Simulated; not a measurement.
# KLuS2: further runs on the relaxed cell, part 3 of 3

This session takes KLuS2 and sets out to relax it again with other functionals.

DFT PBE, scalar-relativistic, plane waves, PAW. The steps go on from the part before. Steps at another level of theory say so in their titles or inputs.

## Step 4: Relaxing with PBE+D3(BJ)

The input, input.yaml:

```yaml
crystal:
  lattice:
    - [1.9865579261, 1.1469397534, 7.3496772893]
    - [-1.9865579261, 1.1469397534, 7.3496772893]
    - [0.0, -2.2938795067, 7.3496772893]
  atoms:
    - { symbol: K, position: [0.0, 0.0, 0.0] }
    - { symbol: Lu, position: [0.5, 0.5, 0.5] }
    - { symbol: S, position: [0.2328922231, 0.2328922231, 0.2328922231] }
    - { symbol: S, position: [0.7671077769, 0.7671077769, 0.7671077769] }
basis:
  ecutwfc: 420
kpoints:
  mp_grid: { grid: [9, 9, 9] }
hamiltonian:
  xc: pbe
  dispersion: d3bj
scf:
  occupations: { method: gaussian, width: 0.02 }
output:
  forces: true
  stress: true
  eigenvalues: true
  write_density: true
  write_potential: true
  elf: true
  volumetric_format: npy
relax:
  adjacent_minimum: "off"
  f_tol: 0.005
  max_steps: 50
  cell: { stress_tol: 0.05 }
```

On the command line:

```
$ dft run input.yaml --threads 2 --pin off --max-ram 5120MiB --backend cpu --events-out ev --progress --plain --runs-dir out
```

Log:

```text
Warning: RAYON_NUM_THREADS=2 ignored (pool sized by the plan → 2); use --threads N
basis.fft_grid_basis auto: the FFT boxes are laid along the combinations [[1, -1, 0], [0, 1, 0], [0, -1, 1]] of the cell's own vectors, 3.973, 7.699 and 3.973 Å long. The dense box has 27×54×27 points. Along the cell's own vectors, as sized, it would have 54×54×54, 4.00 times as many. Of the 12 symmetry operations that the crystal satisfies within crystal.symmetry.tolerance (time reversal apart; of a slab, those that keep its plane) the dense box along the cell's own vectors carries 12, and the one as laid loses 8 of those. basis.fft_grid_basis: typed keeps the cell's own vectors: state it where this run's energies or levels are differenced outside the engine with another run's, or held beside a run that keeps those vectors. Those combinations have planes normal to reciprocal vector 3, as the cell's own vectors have. Each planar average written beside output.write_density, output.write_potential has a row for each plane of the box: 27. The volumetric files lie along those combinations, not along the cell's own vectors: a cube or XSF file states them, and fields.json those of NumPy files.
Engine: dft, x86_64-unknown-linux-gnu
Pseudopotentials: kind: paw
Pseudopotential: K, paw, valence charge 9, recommended cutoff 420 eV (normal), K.paw
Pseudopotential: Lu, paw, valence charge 25, recommended cutoff 420 eV (normal), Lu.paw
Pseudopotential: S, paw, valence charge 6, recommended cutoff 420 eV (normal), S.paw
Functional definition: PBE
  parameter kappa = 0.804
  parameter beta = 0.06672455060314922
  exchange = pbe_x(kappa = kappa, mu = beta*pi^2/3)
  correlation = pbe_c(beta = beta)
Crystal: 4 atoms, lattice volume = 100.476 Å³
Basis set: ecut = 420 eV, 1987 PW (Γ), FFT grids on a1−a2, a2, −a2+a3, exchange–correlation on 54×108×54 points (8 copies of the dense FFT grid, shifted against one another)
Bands: 28, of which v1, the nominal top of the filled ones, is band 23 counted from 1 (22 counted from 0)
Symmetry: 12 space group operations
Space group: R-3m (ITA 166), of the structure as read, at distance tolerance 4.6e-5 Å
k-points: 85 of 729
Non-local potential: K, projectors of the file, l = 0: 3, l = 1: 2, l = 2: 2
Non-local potential: Lu, projectors of the file, l = 0: 3, l = 1: 2, l = 2: 2, l = 3: 3
Non-local potential: S, projectors of the file, l = 0: 2, l = 1: 2, l = 2: 2
PAW form: soft (Blöchl's): semilocal exchange-correlation on the pseudo side does not see the compensation charge
PAW one-centre angular grid: K, 110 points (default); XC on 64 Gauss nodes
PAW one-centre angular grid: Lu, 590 points (default); XC on 64 Gauss nodes
PAW one-centre angular grid: S, 110 points (default); XC on 64 Gauss nodes
Initial density: superposition of atomic densities (neutral atoms: chi_scale 0, normalization atom), corrected by the library's trained network
Initial wavefunctions: pseudopotential atomic-orbital guess
Functional: x = pbe(κ = 0.804, μ = 0.2195149727645171), c = pbe(β = 0.06672455060314922)
SCF iter   1: F=—  HF=-18082.971846 eV  |F-HF|=—  |Δ(HF+E_count)|=         —  Δρ=7.12e-4  dr2=6.19e-4  ethr=1.77e-3  ⟨swp⟩=7.8  Hψ=12954  notcnv=0
preconditioner: auto → Resta (q_TF=auto, 2.395 Å⁻¹)  ε∞=5.8  [insulator: Δε(μ)=2.366 eV  Ē_g=10.167 eV  σ=0.020 eV  W_gap=1.00  n_scr=28 (ndim 8)  ℏωp=22.2 eV  f_vac=0.066  D(μ)=0.00/eV (n_scr^D=0)  ε∞_Penn≈5.8]
SCF iter   2: F=—  HF=-18082.970357 eV  |F-HF|=—  |Δ(HF+E_count)|=   1.49e-3  Δρ=3.77e-4  dr2=1.40e-4  ethr=1.35e-6  ⟨swp⟩=3.1  Hψ=7676  notcnv=0  defer=80
SCF iter   3: F=—  HF=-18082.970350 eV  |F-HF|=—  |Δ(HF+E_count)|=   7.93e-6  Δρ=2.36e-4  dr2=6.35e-5  ethr=3.04e-7  ⟨swp⟩=3.0  Hψ=4766  notcnv=0  defer=80
SCF iter   4: F=—  HF=-18082.970369 eV  |F-HF|=—  |Δ(HF+E_count)|=   1.93e-5  Δρ=8.17e-5  dr2=8.21e-6  ethr=1.38e-7  ⟨swp⟩=2.0  Hψ=4318  notcnv=0  defer=80
SCF iter   5: F=—  HF=-18082.970370 eV  |F-HF|=—  |Δ(HF+E_count)|=   1.38e-6  Δρ=3.01e-5  dr2=1.25e-6  ethr=1.78e-8  ⟨swp⟩=2.0  Hψ=4248  notcnv=0  defer=80
SCF iter   6: F=-18082.970371 eV  HF=-18082.970371 eV  |F-HF|=8.66e-8  |Δ(HF+E_count)|=   5.57e-7  Δρ=9.11e-6  dr2=8.25e-8  ethr=2.17e-10  ⟨swp⟩=14.7  Hψ=26473  notcnv=0
SCF 1 converged in 6 iterations: F = -18082.970371 eV  dr2 = 8.25e-8
relax step   1: F+E_penalty+E_count = -18082.97037092 eV  Δ(F+E_penalty+E_count) = +0.000e0 eV  max|allowed force component| = 2.531e-2 eV/Å  Δτ_max = 0.0000 Å  P = -1.949 GPa  Ω = 100.476 Å³  (6 SCF iters, dr2 threshold 1.00e-7 eV, accepted)
Crystal: 4 atoms, lattice volume = 95.814 Å³
Basis set: ecut = 420 eV, 1915 PW (Γ), FFT grids on a1−a2, a2, −a2+a3, exchange–correlation on 54×108×54 points (8 copies of the dense FFT grid, shifted against one another)
Initial density: handed on by an earlier stage of this run
Initial wavefunctions: those handed on with the density
iter 1 solved again at ethr=1.48e-5 eV; its pass at ethr=3.10e-3 eV (dr2=6.83e-3 eV) is discarded
SCF iter   1: F=—  HF=-18082.993573 eV  |F-HF|=—  |Δ(HF+E_count)|=         —  Δρ=1.69e-3  dr2=6.45e-3  ethr=1.48e-5  ⟨swp⟩=2.1  Hψ=17400  notcnv=0
preconditioner: auto → Resta (q_TF=auto, 2.414 Å⁻¹)  ε∞=5.9  [insulator: Δε(μ)=2.229 eV  Ē_g=10.236 eV  σ=0.020 eV  W_gap=1.00  n_scr=28 (ndim 8)  ℏωp=22.8 eV  f_vac=0.057  D(μ)=0.00/eV (n_scr^D=0)  ε∞_Penn≈5.9]
SCF iter   2: F=—  HF=-18082.992174 eV  |F-HF|=—  |Δ(HF+E_count)|=   1.40e-3  Δρ=9.41e-4  dr2=1.63e-3  ethr=1.40e-5  ⟨swp⟩=2.3  Hψ=3279  notcnv=0
SCF iter   3: F=—  HF=-18082.991881 eV  |F-HF|=—  |Δ(HF+E_count)|=   2.93e-4  Δρ=2.35e-4  dr2=7.17e-5  ethr=3.55e-6  ⟨swp⟩=2.1  Hψ=4555  notcnv=0
SCF iter   4: F=—  HF=-18082.991956 eV  |F-HF|=—  |Δ(HF+E_count)|=   7.51e-5  Δρ=3.08e-4  dr2=6.34e-5  ethr=1.56e-7  ⟨swp⟩=3.0  Hψ=5060  notcnv=0
SCF iter   5: F=—  HF=-18082.991935 eV  |F-HF|=—  |Δ(HF+E_count)|=   2.06e-5  Δρ=6.62e-5  dr2=6.66e-6  ethr=1.38e-7  ⟨swp⟩=3.0  Hψ=4947  notcnv=0
SCF iter   6: F=—  HF=-18082.991935 eV  |F-HF|=—  |Δ(HF+E_count)|=   1.26e-7  Δρ=2.53e-5  dr2=6.54e-7  ethr=1.45e-8  ⟨swp⟩=3.2  Hψ=5372  notcnv=0
SCF iter   7: F=-18082.991937 eV  HF=-18082.991936 eV  |F-HF|=9.43e-8  |Δ(HF+E_count)|=   1.26e-6  Δρ=9.40e-6  dr2=1.06e-7  ethr=8.70e-10  ⟨swp⟩=15.5  Hψ=28773  notcnv=0
SCF 2 converged in 7 iterations: F = -18082.991937 eV  dr2 = 1.06e-7
  Residual-converged pass: ⟨swp⟩=1.0  Hψ=2723  notcnv=0  max |occ|·‖R‖ = 7.1e-9 eV (tolerance 1.0e-8 eV)  dr2=1.06e-7  dr2_onsite=4.65e-8  max |Δocc| = 0.0e0
relax step   2: F+E_penalty+E_count = -18082.99193651 eV  Δ(F+E_penalty+E_count) = -2.157e-2 eV  max|allowed force component| = 1.829e-1 eV/Å  Δτ_max = 0.0057 Å  P = +0.658 GPa  Ω = 95.814 Å³  energy of the carried Pulay correction = +5.827e-4 eV  (7 SCF iters, dr2 threshold 4.00e-7 eV, accepted)
Crystal: 4 atoms, lattice volume = 96.163 Å³
Basis set: ecut = 420 eV, 1921 PW (Γ), FFT grids on a1−a2, a2, −a2+a3, exchange–correlation on 54×108×54 points (8 copies of the dense FFT grid, shifted against one another)
iter 1 solved again at ethr=3.01e-6 eV; its pass at ethr=3.10e-3 eV (dr2=1.39e-3 eV) is discarded
SCF iter   1: F=—  HF=-18082.995375 eV  |F-HF|=—  |Δ(HF+E_count)|=         —  Δρ=7.24e-4  dr2=1.32e-3  ethr=3.01e-6  ⟨swp⟩=2.8  Hψ=15201  notcnv=0
preconditioner: auto → Resta (q_TF=auto, 2.413 Å⁻¹)  ε∞=5.9  [insulator: Δε(μ)=2.245 eV  Ē_g=10.228 eV  σ=0.020 eV  W_gap=1.00  n_scr=28 (ndim 8)  ℏωp=22.7 eV  f_vac=0.057  D(μ)=0.00/eV (n_scr^D=0)  ε∞_Penn≈5.9]
SCF iter   2: F=—  HF=-18082.995147 eV  |F-HF|=—  |Δ(HF+E_count)|=   2.28e-4  Δρ=4.26e-4  dr2=4.50e-4  ethr=2.86e-6  ⟨swp⟩=1.6  Hψ=2442  notcnv=0
SCF iter   3: F=—  HF=-18082.995061 eV  |F-HF|=—  |Δ(HF+E_count)|=   8.62e-5  Δρ=9.23e-5  dr2=1.40e-5  ethr=9.79e-7  ⟨swp⟩=2.1  Hψ=2965  notcnv=0
SCF iter   4: F=—  HF=-18082.995143 eV  |F-HF|=—  |Δ(HF+E_count)|=   8.16e-5  Δρ=3.59e-5  dr2=4.58e-6  ethr=3.04e-8  ⟨swp⟩=2.1  Hψ=4209  notcnv=0
SCF iter   5: F=—  HF=-18082.995142 eV  |F-HF|=—  |Δ(HF+E_count)|=   6.82e-7  Δρ=2.45e-5  dr2=1.20e-6  ethr=9.95e-9  ⟨swp⟩=2.1  Hψ=4366  notcnv=0
SCF iter   6: F=-18082.995141 eV  HF=-18082.995141 eV  |F-HF|=6.83e-9  |Δ(HF+E_count)|=   4.82e-7  Δρ=9.08e-6  dr2=8.66e-8  ethr=8.70e-10  ⟨swp⟩=15.2  Hψ=29091  notcnv=0
SCF 3 converged in 6 iterations: F = -18082.995141 eV  dr2 = 8.66e-8
relax step   3: F+E_penalty+E_count = -18082.99514138 eV  Δ(F+E_penalty+E_count) = -3.205e-3 eV  max|allowed force component| = 9.624e-2 eV/Å  Δτ_max = 0.0274 Å  P = -0.077 GPa  Ω = 96.163 Å³  energy of the carried Pulay correction = +5.381e-4 eV  (6 SCF iters, dr2 threshold 4.00e-7 eV, accepted)
Crystal: 4 atoms, lattice volume = 96.427 Å³
Basis set: ecut = 420 eV, 1939 PW (Γ), FFT grids on a1−a2, a2, −a2+a3, exchange–correlation on 54×108×54 points (8 copies of the dense FFT grid, shifted against one another)
iter 1 solved again at ethr=2.82e-7 eV; its pass at ethr=3.10e-3 eV (dr2=1.30e-4 eV) is discarded
SCF iter   1: F=—  HF=-18082.996241 eV  |F-HF|=—  |Δ(HF+E_count)|=         —  Δρ=3.47e-4  dr2=8.66e-5  ethr=2.82e-7  ⟨swp⟩=3.0  Hψ=16937  notcnv=0
preconditioner: auto → Resta (q_TF=auto, 2.412 Å⁻¹)  ε∞=5.9  [insulator: Δε(μ)=2.271 eV  Ē_g=10.219 eV  σ=0.020 eV  W_gap=1.00  n_scr=28 (ndim 8)  ℏωp=22.7 eV  f_vac=0.057  D(μ)=0.00/eV (n_scr^D=0)  ε∞_Penn≈5.9]
SCF iter   2: F=—  HF=-18082.996304 eV  |F-HF|=—  |Δ(HF+E_count)|=   6.29e-5  Δρ=2.03e-4  dr2=3.40e-5  ethr=1.88e-7  ⟨swp⟩=1.0  Hψ=2380  notcnv=0
SCF iter   3: F=—  HF=-18082.996312 eV  |F-HF|=—  |Δ(HF+E_count)|=   8.42e-6  Δρ=5.51e-5  dr2=2.86e-6  ethr=7.39e-8  ⟨swp⟩=2.0  Hψ=3837  notcnv=0
SCF iter   4: F=—  HF=-18082.996309 eV  |F-HF|=—  |Δ(HF+E_count)|=   3.23e-6  Δρ=3.15e-5  dr2=1.22e-6  ethr=6.21e-9  ⟨swp⟩=3.0  Hψ=5233  notcnv=0
SCF iter   5: F=-18082.996309 eV  HF=-18082.996309 eV  |F-HF|=3.93e-8  |Δ(HF+E_count)|=   7.38e-8  Δρ=8.06e-6  dr2=1.13e-7  ethr=8.70e-10  ⟨swp⟩=11.5  Hψ=25570  notcnv=0
SCF 4 converged in 5 iterations: F = -18082.996309 eV  dr2 = 1.13e-7
relax step   4: F+E_penalty+E_count = -18082.99630910 eV  Δ(F+E_penalty+E_count) = -1.168e-3 eV  max|allowed force component| = 2.859e-3 eV/Å  Δτ_max = 0.0113 Å  P = -0.040 GPa  Ω = 96.427 Å³  energy of the carried Pulay correction = +5.045e-4 eV  (5 SCF iters, dr2 threshold 4.00e-7 eV, accepted)
Crystal: 4 atoms, lattice volume = 96.348 Å³
Basis set: ecut = 420 eV, 1927 PW (Γ), FFT grids on a1−a2, a2, −a2+a3, exchange–correlation on 54×108×54 points (8 copies of the dense FFT grid, shifted against one another)
iter 1 solved again at ethr=2.06e-8 eV; its pass at ethr=3.10e-3 eV (dr2=9.49e-6 eV) is discarded
SCF iter   1: F=—  HF=-18082.996294 eV  |F-HF|=—  |Δ(HF+E_count)|=         —  Δρ=5.83e-5  dr2=5.68e-6  ethr=2.06e-8  ⟨swp⟩=3.0  Hψ=16043  notcnv=0
preconditioner: auto → Resta (q_TF=auto, 2.412 Å⁻¹)  ε∞=5.9  [insulator: Δε(μ)=2.265 eV  Ē_g=10.221 eV  σ=0.020 eV  W_gap=1.00  n_scr=28 (ndim 8)  ℏωp=22.7 eV  f_vac=0.057  D(μ)=0.00/eV (n_scr^D=0)  ε∞_Penn≈5.9]
SCF iter   2: F=—  HF=-18082.996358 eV  |F-HF|=—  |Δ(HF+E_count)|=   6.33e-5  Δρ=3.07e-5  dr2=1.24e-6  ethr=1.24e-8  ⟨swp⟩=2.0  Hψ=2801  notcnv=0
SCF iter   3: F=—  HF=-18082.996358 eV  |F-HF|=—  |Δ(HF+E_count)|=   3.69e-8  Δρ=7.63e-6  dr2=7.86e-8  ethr=2.71e-9  ⟨swp⟩=2.0  Hψ=3696  notcnv=0
SCF iter   4: F=—  HF=-18082.996358 eV  |F-HF|=—  |Δ(HF+E_count)|=   7.60e-8  Δρ=8.00e-6  dr2=4.48e-8  ethr=2.82e-11  ⟨swp⟩=13.8  Hψ=27139  notcnv=0
SCF iter   5: F=-18082.996358 eV  HF=-18082.996358 eV  |F-HF|=5.37e-9  |Δ(HF+E_count)|=   4.29e-8  Δρ=1.48e-6  dr2=2.56e-9  ethr=2.82e-11  ⟨swp⟩=8.3  Hψ=20525  notcnv=0
SCF 5 converged in 5 iterations: F = -18082.996358 eV  dr2 = 2.56e-9
relax step   5: F+E_penalty+E_count = -18082.99635760 eV  Δ(F+E_penalty+E_count) = -4.850e-5 eV  max|allowed force component| = 1.139e-4 eV/Å  Δτ_max = 0.0006 Å  P = -0.001 GPa  Ω = 96.348 Å³  energy of the carried Pulay correction = +5.146e-4 eV  (5 SCF iters, dr2 threshold 1.30e-8 eV, accepted)
Initial wavefunctions: pseudopotential atomic-orbital guess (no wavefunctions were taken with the density)
iter 1 solved again at ethr=3.37e-8 eV; its pass at ethr=3.10e-3 eV (dr2=1.55e-5 eV) is discarded
SCF iter   1: F=—  HF=-18082.995812 eV  |F-HF|=—  |Δ(HF+E_count)|=         —  Δρ=3.49e-5  dr2=1.58e-7  ethr=3.37e-8  ⟨swp⟩=5.0  Hψ=23352  notcnv=0
SCF iter   2: F=—  HF=-18082.995879 eV  |F-HF|=—  |Δ(HF+E_count)|=   6.63e-5  Δρ=2.44e-5  dr2=2.47e-7  ethr=3.43e-10  ⟨swp⟩=3.4  Hψ=6177  notcnv=0
SCF iter   3: F=—  HF=-18082.995878 eV  |F-HF|=—  |Δ(HF+E_count)|=   6.03e-8  Δρ=1.44e-5  dr2=3.90e-8  ethr=3.43e-10  ⟨swp⟩=3.0  Hψ=4914  notcnv=0
SCF iter   4: F=—  HF=-18082.995879 eV  |F-HF|=—  |Δ(HF+E_count)|=   5.42e-8  Δρ=2.81e-6  dr2=1.45e-9  ethr=8.47e-11  ⟨swp⟩=2.0  Hψ=4282  notcnv=0
SCF iter   5: F=—  HF=-18082.995879 eV  |F-HF|=—  |Δ(HF+E_count)|=   3.46e-9  Δρ=5.69e-7  dr2=2.32e-10  ethr=3.16e-12  ⟨swp⟩=3.0  Hψ=5241  notcnv=0
SCF iter   6: F=-18082.995879 eV  HF=-18082.995879 eV  |F-HF|=7.28e-12  |Δ(HF+E_count)|=  2.18e-11  Δρ=1.30e-7  dr2=1.60e-11  ethr=1.00e-12  ⟨swp⟩=7.6  Hψ=19131  notcnv=0
SCF 6 converged in 6 iterations: F = -18082.995879 eV  dr2 = 1.60e-11
relax step   6: F+E_penalty+E_count = -18082.99587854 eV  Δ(F+E_penalty+E_count) = +4.791e-4 eV  max|allowed force component| = 2.528e-4 eV/Å  Δτ_max = 0.0000 Å  P = -0.004 GPa  Ω = 96.348 Å³  stress off target by 5.39e-3 GPa  SCF on the basis re-selected at this cell (its energy is not comparable with the rows above)  (6 SCF iters)
basis re-selected at this cell: Δ(F+E_penalty+E_count) = +4.791e-4 eV, ΔP = -0.003 GPa vs the last step (what re-selecting the basis moved, of the pressure what is left beyond the Pulay correction that the steps carried, after the strain that the cell walked since its last selection, with what the two solves' SCF thresholds leave and, on support functions, any second-order correction that the steps lacked; it is no measure of the basis error at this ecutwfc). This SCF's stress stands 5.39e-3 GPa from its target on what of the cell is left free (relax.cell.stress_tol is 5.00e-2 GPa) and its largest allowed force component is 2.53e-4 eV/Å (relax.f_tol is 5.00e-3 eV/Å): within both
SCF converged after 6 iterations
Free energy (F): -18082.995879 eV
Harris-Foulkes:  -18082.995879 eV  (|F-HF|=7.28e-12)
Internal energy: -18082.995879 eV  (E = F + TS)
E sigma→0 (E₀):  -18082.995879 eV
Fermi energy:    8.449511 eV
--- Per-component energies (eV) ---
  E_band       = -177.613700
  E_kinetic    = 890.079932
  E_local      = -9496.279494  (includes V_loc(G=0)·N_el)
  E_nonlocal   = 645.082472
  E_hartree    = 4035.360968
  E_xc         = -550.886469
  E_vxc        = -602.397880  (∫ρ·V_xc dr)
  E_paw        = -9356.138275  (= ΣΔE_a)
  E_vpaw       = 315.179501  (= ΣTr[D̂ρ^β])
  E_aug_tail   = 0.000032  (compensation charges beyond the density's cutoff)
  E_ewald      = -4248.961642
  E_disp       = -1.253404  (pairwise vdW)
  E_smearing   = -0.000000  (= −TS)
  E_closure    = -0.000000  (closes the sum)
  Σ components = -18082.995879   (vs F -18082.995879, Δ=0.00e0)
--- Forces (eV/Å), atoms counted from 1 ---
  atom   1  K      0.00000000     0.00000000     0.00000000
  atom   2  Lu     0.00000000     0.00000000     0.00000000
  atom   3  S      0.00000000     0.00000000     0.00025283
  atom   4  S     -0.00000000    -0.00000000    -0.00025283
  max |Σ_I F_I| component: 5.78e-19 eV/Å
--- Stress (GPa, compression-positive) ---
       -0.005388       0.000000      -0.000000
        0.000000      -0.005388       0.000000
       -0.000000       0.000000      -0.000925
  P = ⅓ Tr σ = -0.0039 GPa (-0.039 kbar)
--- Band table (eV; the first three rows and the last of 85) ---
  k-point 0: bands = ["-47.6175", "-21.7334", "-18.3695", "-18.2584", "-18.2584", "-5.4838", "-5.1516", "-5.1516", "-4.5451", "-3.2566", "3.5992", "3.5992", "3.6108", "3.6447", "3.6647", "3.6647", "3.6945", "3.8812", "5.5676", "5.5676", "6.9725", "7.3170", "7.3170", "10.9571", "11.0444", "11.0444", "11.1483", "12.9277"]
  k-point 1: bands = ["-47.6171", "-21.7298", "-18.3660", "-18.2754", "-18.2621", "-5.4592", "-5.2223", "-5.1603", "-4.4118", "-3.2973", "3.5956", "3.6036", "3.6159", "3.6459", "3.6478", "3.6641", "3.6872", "4.0423", "5.3905", "5.6112", "6.7169", "7.0024", "7.1446", "10.8660", "11.1775", "11.3320", "11.7022", "12.6392"]
  k-point 2: bands = ["-47.6161", "-21.7207", "-18.3571", "-18.3178", "-18.2713", "-5.3964", "-5.3544", "-5.1825", "-4.1170", "-3.3882", "3.5890", "3.6140", "3.6236", "3.6389", "3.6500", "3.6631", "3.6716", "4.3747", "5.0722", "5.7067", "5.7157", "6.7967", "6.8932", "10.5055", "11.7153", "11.9569", "12.4029", "13.0418"]
  k-point 84: bands = ["-47.6171", "-21.7299", "-18.3658", "-18.2754", "-18.2621", "-5.5678", "-5.2092", "-5.1604", "-4.0329", "-3.6086", "3.5925", "3.5971", "3.6028", "3.6456", "3.6554", "3.6640", "3.6873", "4.4339", "5.2212", "5.6514", "6.4904", "6.7408", "7.0622", "10.7793", "11.3723", "11.4951", "12.3596", "12.7458"]
--- Relaxed structure (5 steps of the walk, 5 accepted, 1 SCFs on fresh bases) ---
  F+E_penalty+E_count = -18082.99587854 eV   max|allowed force component| = 2.528e-4 eV/Å   (the final SCF, on the basis selected at the relaxed cell)
  cell:  # Å, volume = 96.3477 Å³
    - [1.9593525557986904, 1.131232725544184, 7.244785738387634]
    - [-1.9593525557986904, 1.131232725544184, 7.244785738387634]
    - [3.1023141913168176e-33, -2.262465451039082, 7.24478573839533]
  atoms:
    - { symbol: K, position: [-3.9337860419284727e-20, -3.9337860419283806e-20, -3.933786041773386e-20] }
    - { symbol: Lu, position: [0.49999999999999994, 0.49999999999999994, 0.49999999999999994] }
    - { symbol: S, position: [0.23390653436387074, 0.23390653436387074, 0.23390653436387074] }
    - { symbol: S, position: [0.7660934656361295, 0.7660934656361295, 0.7660934656361295] }
```

Run time: 2 min. Hardware: 2 threads of an x86-64 CPU, shared host; peak memory 0.56 GiB.

Step by step:

```csv
step,energy from step 1 (eV/cell),largest force component (eV/Å),pressure (GPa),volume (Å³)
1,0.0000,0.0253,-1.95,100.48
2,-0.0216,0.1829,0.66,95.81
3,-0.0248,0.0962,-0.08,96.16
4,-0.0259,0.0029,-0.04,96.43
5,-0.0260,0.0001,0.00,96.35
6,-0.0255,0.0003,0.00,96.35
```

Step 1 is the start. Step 6 repeats the geometry before it on a plane-wave basis chosen anew for that cell, so its energy need not be comparable with the rows above.

Lengths and angles in the start's conventional setting:

|  | before | after | change |
| --- | --- | --- | --- |
| a (Å) | 3.973 | 3.919 | -1.4 % |
| b (Å) | 3.973 | 3.919 | -1.4 % |
| c (Å) | 22.049 | 21.734 | -1.4 % |
| volume (Å³/atom) | 25.12 | 24.09 | -4.1 % |
| shortest distance (Å) | 2.719 | 2.693 | -0.9 % |
| space group (0.01 Å) | R-3m | R-3m | same |

Forces and stress were held to the start's 12 operations: a distortion of lower symmetry was not tested.

The maps below are laid out on this run's own conventional cell (a, b, c = 3.919, 3.919, 21.734 Å).

Density in a lattice plane of the grid's cell (edges 3.92 and 21.73 Å, at 0.000 of the third edge), which holds K and Lu and S.

Ten even steps from ' ' (0.01 e/Å³) to '@' (47.44 e/Å³):
```
            
            
            
            
            
            
            
            
            
@@..      ..
            
            
            
            
            
            
            
            
            
            
```
Columns run along the first of these edges and rows up along the second, over one cell in 6 and 20 even steps from the bottom left corner. Atoms in the plane (fractional): K at (0.00, 0.00), Lu at (0.00, 0.50), S at (0.00, 0.23), S at (0.00, 0.77).

ELF in the same plane.

Ten even steps from ' ' (0.01) to '@' (0.87):
```
++....**....
  ..%%@@%%..
..    ..    
@@@@--  --@@
--@@##  ##@@
%%==  ..  ==
      --    
  ..++**++..
::  **%%**  
@@@@  ..  @@
::  **%%**  
  ..++**++..
      --    
%%==  ..  ==
--@@##  ##@@
@@@@--  --@@
..    ..    
  ..%%@@%%..
++....**....
++@@::  ::@@
```
Columns run along the first of these edges and rows up along the second, over one cell in 6 and 20 even steps from the bottom left corner. Atoms in the plane (fractional): K at (0.00, 0.00), Lu at (0.00, 0.50), S at (0.00, 0.23), S at (0.00, 0.77).

Both are smooth fields of the valence electrons: close to the nuclei they are not physical.

The highest ELF values outside the cores: 0.89 in the shell around S, 0.9 Å from S.

## Step 5: Relaxed cells side by side

Lengths are those of the vectors of the cell that was run.

```tsv
functional	a (Å)	b (Å)	c (Å)	volume (Å³/atom)	against the listed cell	gap on the mesh (eV)
PBE	7.699	7.699	7.699	25.12	+2.0 %	2.38
PBEsol	7.581	7.581	7.581	23.94	-2.7 %	2.13
LDA	7.455	7.455	7.455	22.97	-6.7 %	1.93
PBE+D3(BJ)	7.590	7.590	7.590	24.09	-2.1 %	2.27
```

## Step 6: Reading

What follows sums up all 3 parts.

The volumes rise in the order LDA, PBEsol, PBE+D3(BJ), PBE, over 9.4 %. PBE comes nearest to the reported cell (+2.0 %). These runs have no spin-orbit coupling; with Lu it would split and shift bands.
